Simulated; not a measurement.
# MoS2: stress in a strained cell, part 2 of 2

MoS2 is deformed so: zz strain of +2 %. What stress and forces result, by LAPW, PAW and all-electron datasets made for the crystal?

DFT PBE; a database cell (COD). «Crystal datasets» are all-electron PAW datasets made for this crystal.

**5. All-electron PAW on datasets made for the crystal**

Input file input.yaml:

```yaml
crystal:
  lattice:
    - [1.5815003568, 0.9130796567, 6.2457966]
    - [-1.5815003568, 0.9130796567, 6.2457966]
    - [0.0, -1.8261593134, 6.2457966]
  atoms:
    - { symbol: Mo, position: [0.0, 0.0, 0.0] }
    - { symbol: S, position: [0.7484, 0.7484, 0.7484] }
    - { symbol: S, position: [0.5849, 0.5849, 0.5849] }
kpoints:
  mp_grid: { grid: [13, 13, 13] }
scf:
  occupations: { method: fermi_dirac, width: 0.05 }
hamiltonian:
  xc: pbe
  pseudopotentials: { kind: all_electron, datasets: crystal }
output:
  forces: true
  stress: true
  eigenvalues: true
  efg: { contact_densities: true }
```

The run is started by

```console
$ dft run input.yaml --threads 1 --pin off --max-ram 4096MiB --backend cpu --events-out ev --progress --plain --runs-dir out
```

The log of the run:

```text
basis.fft_grid_basis auto: the FFT boxes are laid along the combinations [[1, 0, -1], [0, 1, -1], [0, 0, 1]] of the cell's own vectors, 3.163, 3.163 and 6.507 Å long. The dense box has 18×18×40 points. Along the cell's own vectors, as sized, it would have 40×40×40, 4.94 times as many. Of the 6 symmetry operations that the crystal satisfies within crystal.symmetry.tolerance (time reversal apart; of a slab, those that keep its plane) the dense box along the cell's own vectors carries 6, and the one as laid loses 4 of those. basis.fft_grid_basis: typed keeps the cell's own vectors: state it where this run's energies or levels are differenced outside the engine with another run's, or held beside a run that keeps those vectors.
hamiltonian.pseudopotentials.datasets: crystal makes datasets for this crystal and solves the spheres of its atoms anew in each pass: cutoff 300.0 eV, the density's 1200.0 eV; for an error of 0.50 meV an atom under PBE, 1.5 meV for the cell; an energy difference from a run of another recipe may be off by several times the error for the cell, under r2SCAN by more, where some 0.1 meV an atom stays at smaller errors; S in spheres of 1.074 Å, 6 of its electrons in bands; Mo in spheres of 1.302 Å, 14 of its electrons in bands
band count auto-derived: 19 (N_el = 26.0; filled up to band 13; 17 by the electrons, moments and atoms)
Mo: output.efg is read without spin–orbit coupling, which moves field gradients at and beside such atoms by some per cent and up to a factor of two; PAW files take it under magnetization.noncollinear and magnetization.spin_orbit
Engine: dft
Pseudopotentials: kind: all_electron
Pseudopotential: Mo, paw, valence charge 14, recommended cutoff 300 eV (normal), Koelling and Harmon's equation, gaussian nucleus
Pseudopotential: S, paw, valence charge 6, recommended cutoff 300 eV (normal), Koelling and Harmon's equation, gaussian nucleus
Functional definition: PBE
  parameter kappa = 0.804
  parameter beta = 0.06672455060314922
  exchange = pbe_x(kappa = kappa, mu = beta*pi^2/3)
  correlation = pbe_c(beta = beta)
Crystal: 3 atoms, lattice volume = 54.115 Å³
Basis set: ecut = 300 eV, 635 PW (Γ), FFT grids on a1−a3, a2−a3, a3, exchange–correlation on 36×36×80 points (8 copies of the dense FFT grid, shifted against one another)
Bands: 19, of which v1, the nominal top of the filled ones, is band 13 counted from 1 (12 counted from 0)
Symmetry: 6 space group operations
Space group: R3m (ITA 160), of the structure as read, at distance tolerance 3.8e-5 Å
k-points: 231 of 2197 (time reversal used)
Non-local potential: Mo, projectors of the file, l = 0: 2, l = 1: 2, l = 2: 2
Non-local potential: S, projectors of the file, l = 0: 1, l = 1: 1, l = 2: 2
PAW form: soft (Blöchl's): semilocal exchange-correlation on the pseudo side does not see the compensation charge
PAW one-centre angular grid: Mo, 590 points (default); XC on its mesh's 1865 points in the sphere
PAW one-centre angular grid: S, 110 points (default); XC on its mesh's 1907 points in the sphere
Initial density: superposition of atomic densities (neutral atoms: chi_scale 0, normalization atom)
Initial wavefunctions: pseudopotential atomic-orbital guess
Functional: x = pbe(κ = 0.804, μ = 0.2195149727645171), c = pbe(β = 0.06672455060314922)
iter 1 solved again at ethr=2.73e-2 eV; its pass at ethr=1.00e-1 eV (dr2=7.10e0 eV) is discarded
SCF iter   1: F=—  HF=-131907.279758 eV  |F-HF|=—  |Δ(HF+E_count)|=         —  Δρ=9.43e-2  dr2=7.22e0  ethr=2.73e-2  ⟨swp⟩=2.0  Hψ=23178  notcnv=0
preconditioner: auto → none  [insulator: Δε(μ)=0.899 eV  Ē_g=10.522 eV  σ=0.050 eV  W_gap=1.00  n_scr=16 (ndim 8)  ℏωp=21.4 eV  f_vac=0.006  D(μ)=0.00/eV (n_scr^D=0)  ε∞_Penn≈5.1]
SCF iter   2: F=—  HF=-131908.585268 eV  |F-HF|=—  |Δ(HF+E_count)|=    1.31e0  Δρ=1.31e-1  dr2=2.35e1  ethr=2.73e-2  ⟨swp⟩=3.9  Hψ=12799  notcnv=0  defer=2  recentre
SCF iter   3: F=—  HF=-131906.185302 eV  |F-HF|=—  |Δ(HF+E_count)|=    2.40e0  Δρ=5.09e-2  dr2=2.47e0  ethr=2.73e-2  ⟨swp⟩=3.9  Hψ=11445  notcnv=0  defer=7
iter 4 solved again at ethr=8.44e-5 eV; its pass at ethr=9.48e-3 eV (dr2=2.19e-2 eV) is discarded
SCF iter   4: F=—  HF=-131905.807790 eV  |F-HF|=—  |Δ(HF+E_count)|=   3.78e-1  Δρ=9.29e-3  dr2=2.33e-2  ethr=8.44e-5  ⟨swp⟩=3.8  Hψ=21432  notcnv=0  defer=94
SCF iter   5: F=—  HF=-131905.810347 eV  |F-HF|=—  |Δ(HF+E_count)|=   2.56e-3  Δρ=4.59e-3  dr2=1.91e-2  ethr=8.44e-5  ⟨swp⟩=2.8  Hψ=9010  notcnv=0  defer=48
SCF iter   6: F=—  HF=-131905.808167 eV  |F-HF|=—  |Δ(HF+E_count)|=   2.18e-3  Δρ=3.83e-4  dr2=4.13e-5  ethr=7.35e-5  ⟨swp⟩=2.7  Hψ=8848  notcnv=0  defer=36
SCF iter   7: F=—  HF=-131905.808206 eV  |F-HF|=—  |Δ(HF+E_count)|=   3.88e-5  Δρ=1.99e-4  dr2=2.50e-5  ethr=1.59e-7  ⟨swp⟩=3.8  Hψ=11835  notcnv=0  defer=9
SCF iter   8: F=—  HF=-131905.808242 eV  |F-HF|=—  |Δ(HF+E_count)|=   3.64e-5  Δρ=2.72e-4  dr2=1.72e-4  ethr=9.61e-8  ⟨swp⟩=3.6  Hψ=9713  notcnv=0  defer=3  recentre
SCF iter   9: F=—  HF=-131905.808209 eV  |F-HF|=—  |Δ(HF+E_count)|=   3.28e-5  Δρ=3.69e-5  dr2=8.20e-7  ethr=9.61e-8  ⟨swp⟩=3.0  Hψ=9227  notcnv=0  defer=2
SCF iter  10: F=—  HF=-131905.808209 eV  |F-HF|=—  |Δ(HF+E_count)|=   9.31e-8  Δρ=3.40e-5  dr2=1.07e-6  ethr=3.15e-9  ⟨swp⟩=3.0  Hψ=9404  notcnv=0  defer=1
SCF iter  11: F=-131905.808209 eV  HF=-131905.808209 eV  |F-HF|=7.41e-8  |Δ(HF+E_count)|=   1.69e-7  Δρ=1.02e-5  dr2=9.10e-8  ethr=3.15e-9  ⟨swp⟩=2.0  Hψ=7412  notcnv=0  defer=1
SCF 1 converged in 11 iterations: F = -131905.808208 eV  dr2 = 9.10e-8
  Residual-converged pass: ⟨swp⟩=4.0  Hψ=10718  notcnv=0  max |occ|·‖R‖ = 6.4e-6 eV (tolerance 6.5e-6 eV)  dr2=8.34e-8  dr2_onsite=2.58e-8  max |Δocc| = 9.9e-10
SCF converged after 11 iterations
Free energy (F): -131905.808208 eV
Harris-Foulkes:  -131905.808208 eV  (|F-HF|=7.41e-8)
Internal energy: -131905.808207 eV  (E = F + TS)
E sigma→0 (E₀):  -131905.808208 eV
Entropy (-TS):   -0.000001 eV (-0.000 meV/atom)
Past the cutoff: the bands carry plane waves up to 1.75 times it, of which those up to 1.5 times it add -0.000174 eV an atom, each by itself; the spheres take 0.000095 eV an atom off the energy for waves past 1.75 times it
By the cutoff:   a pressure is off by up to 0.005 GPa (1.2 times the spheres' own share and the shells' term, over an atom's volume, and 0.004 GPa: a bound that held against runs at twice the plane waves)
Past the cutoffs: a stress includes 0.0008 GPa for waves and charges beyond them, in addition to the slope of what the spheres take
In the spheres:  the bands' charges fall short by 3.5e-7 e at most (sound up to 1e-3)
Fermi energy:    12.501626 eV
--- Per-component energies (eV) ---
  The terms above E_closure are by the made datasets' own strengths, without shells solved beside the bands.
--- Forces (eV/Å), atoms counted from 1 ---
  atom   1  Mo     0.00000000     0.00000000    -0.00241086
  atom   2  S      0.00000000    -0.00000000     0.66951477
  atom   3  S     -0.00000000     0.00000000    -0.66710423
  max |Σ_I F_I| component: 3.14e-7 eV/Å
--- Stress (GPa, compression-positive) ---
        4.638857       0.000000       0.000000
        0.000000       4.638857      -0.000000
        0.000000      -0.000000       7.896265
  P = ⅓ Tr σ = 5.7247 GPa (57.247 kbar)
--- PAW observables at the nuclei: V_zz in 10²¹ V/m², potentials from the cell's mean, atoms counted from 1 ---
  atom   1  Mo V_zz =    -8.278172   η = 0.0000   by run symmetry: allowed
            electrostatic potential = -6351.120037 V   contact ρ = 595309.883794 e/Å³
  atom   2  S  V_zz =    -5.950381   η = 0.0000   by run symmetry: allowed
            electrostatic potential = -1636.412104 V   contact ρ = 19789.130211 e/Å³
  atom   3  S  V_zz =    -5.839414   η = 0.0000   by run symmetry: allowed
            electrostatic potential = -1636.409544 V   contact ρ = 19789.164906 e/Å³
--- Band table (eV; the first three rows and the last of 231) ---
  k-point 0: bands = ["-49.4646", "-23.6257", "-23.4020", "-23.4020", "-3.0045", "-1.3167", "5.1571", "8.5781", "8.5781", "9.7294", "9.7294", "10.7348", "10.9920", "14.1436", "14.1436", "14.5616", "14.5616"]
  k-point 1: bands = ["-49.4622", "-23.6209", "-23.4260", "-23.4074", "-2.9123", "-1.2887", "5.2632", "8.3837", "8.6746", "9.3799", "9.5840", "10.8362", "11.0511", "14.0718", "14.2596", "14.3013", "14.4631"]
  k-point 2: bands = ["-49.4557", "-23.6078", "-23.4917", "-23.4223", "-2.6478", "-1.2081", "5.5433", "7.9209", "8.7323", "8.9480", "9.2314", "10.7934", "11.0202", "13.6922", "14.1448", "14.2084", "14.6880"]
  k-point 230: bands = ["-49.4622", "-23.6210", "-23.4260", "-23.4074", "-2.7220", "-1.6121", "6.0929", "8.3719", "8.4972", "8.6626", "9.6063", "9.8840", "11.9189", "14.0858", "14.3324", "14.3586", "14.4036"]
```

Run time: 52 s. Hardware: 1 thread of Intel Xeon Platinum 8488C (Sapphire Rapids), shared host; peak memory 1.2 GiB.

In short: pressure 5.72 GPa; gap on the k mesh 1.01 eV (an odd mesh misses the zone boundary); largest force 0.670 eV/Å; Vzz Mo1 -8.28 (η = 0.00), S2 -5.95 (η = 0.00), S3 -5.84 (η = 0.00) (10²¹ V/m²).

**6. Stress and forces compared**

Stress (GPa, compression positive):

```tsv
method	xx	yy	zz	yz	xz	xy
LAPW	4.64	4.64	7.90	0.00	0.00	0.00
PAW	4.62	4.62	7.88	0.00	0.00	0.00
crystal datasets	4.64	4.64	7.90	0.00	0.00	0.00
```

Forces (eV/Å):

```tsv
atom	LAPW x	LAPW y	LAPW z	PAW x	PAW y	PAW z	crystal datasets x	crystal datasets y	crystal datasets z
Mo1	0.000	0.000	-0.003	0.000	0.000	-0.002	0.000	0.000	-0.002
S2	0.000	0.000	0.669	0.000	0.000	0.668	0.000	0.000	0.670
S3	0.000	0.000	-0.667	0.000	0.000	-0.666	0.000	0.000	-0.667
```

| method | pressure (GPa) | gap on the k mesh (eV) | largest force (eV/Å) | Vzz Mo1 (10²¹ V/m²) | Vzz S2 (10²¹ V/m²) | Vzz S3 (10²¹ V/m²) | SCF cycles, all passes |
| --- | --- | --- | --- | --- | --- | --- | --- |
| LAPW | 5.73 | 1.01 | 0.669 | – | – | – | 10 |
| PAW | 5.71 | 1.00 | 0.668 | -8.26 | -5.94 | -5.83 | 8 |
| crystal datasets | 5.72 | 1.01 | 0.670 | -8.28 | -5.95 | -5.84 | 11 |

**7. Outcome**

This closing draws on all 2 parts.

| quantity | value |
| --- | --- |
| pressure | LAPW 5.73, PAW 5.71, crystal datasets 5.72 GPa |
| largest shear or deviatoric stress (LAPW) | 2.17 GPa |

In words: The largest part of the stress beyond the pressure is 2.17 GPa in size, in the zz component; the atoms are carried along and not relaxed. No run of the undeformed cell stands beside it, so the pressure holds what the given cell had before the change. PAW: stress within 0.02 GPa of LAPW, forces within 1 meV/Å. Crystal datasets: stress within 0.01 GPa of LAPW, forces within 1 meV/Å.
